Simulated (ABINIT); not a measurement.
Here is an ABINIT 10.8.3 (patched build) calculation.

Contents of run.abi:

```
ndtset 2

pp_dirpath "./"
pseudos "Ru.upf, Mo.upf"

acell 5.2485532989 5.248553299 8.4351837306
rprim
     1.0000000000     0.0000000000     0.0000000000
    -0.5000000000     0.8660254038     0.0000000000
     0.0000000000     0.0000000000     1.0000000000
ntypat 2
znucl 44 42
natom 2
typat 1 2
xcart
    -0.0000000001     1.6035411802     2.2318535000
     1.3887073981     0.8017705900     0.0000000000 Angstrom

ecut 42.0

ixc -116133

occopt 3
tsmear 0.05 eV

nstep 100

iomode 3
prtwf 0
prteig 0
prtebands 0
enunit 1
prtden1 1
prtvha1 1
prtvclmb1 1
prtpot1 1
prtelf1 1

kptopt1 1
ngkpt1 11 11 6
nshiftk1 1
shiftk1 0.0 0.0 0.0
nband1 19
tolvrs1 1.0e-10

iscf2 -2
getden2 1
nband2 25
nbdbuf2 4
tolwfr2 1.0e-11
kptopt2 -7
ndivsm2 6
prteig2 1
kptbounds2
     0.0000000000     0.0000000000     0.0000000000
     0.5000000000     0.0000000000     0.0000000000
     0.3333333333     0.3333333333     0.0000000000
     0.0000000000     0.0000000000     0.0000000000
     0.0000000000     0.0000000000     0.5000000000
     0.5000000000     0.0000000000     0.5000000000
     0.3333333333     0.3333333333     0.5000000000
     0.0000000000     0.0000000000     0.5000000000
```

Potentials or basis: PseudoDojo NC SR PBEsol v0.4.1 standard.

Run with:

```sh
$ abinit run.abi > log 2>&1
```

Question: Estimate the pressure.

Answer: -11.0 GPa.

Question: Estimate the band gap on the k mesh.

Answer: None (metal or under the smearing width).

Stress tensor (GPa, compression positive):
```
-10.15   0.00   0.00
  0.00 -10.15   0.00
  0.00   0.00 -12.63
```

Run time: the PBEsol band structure behind this (2 atoms in its input) took 2.8 min of wall time on one thread of Arm Neoverse V1. The host was shared with other jobs, which can slow a run.
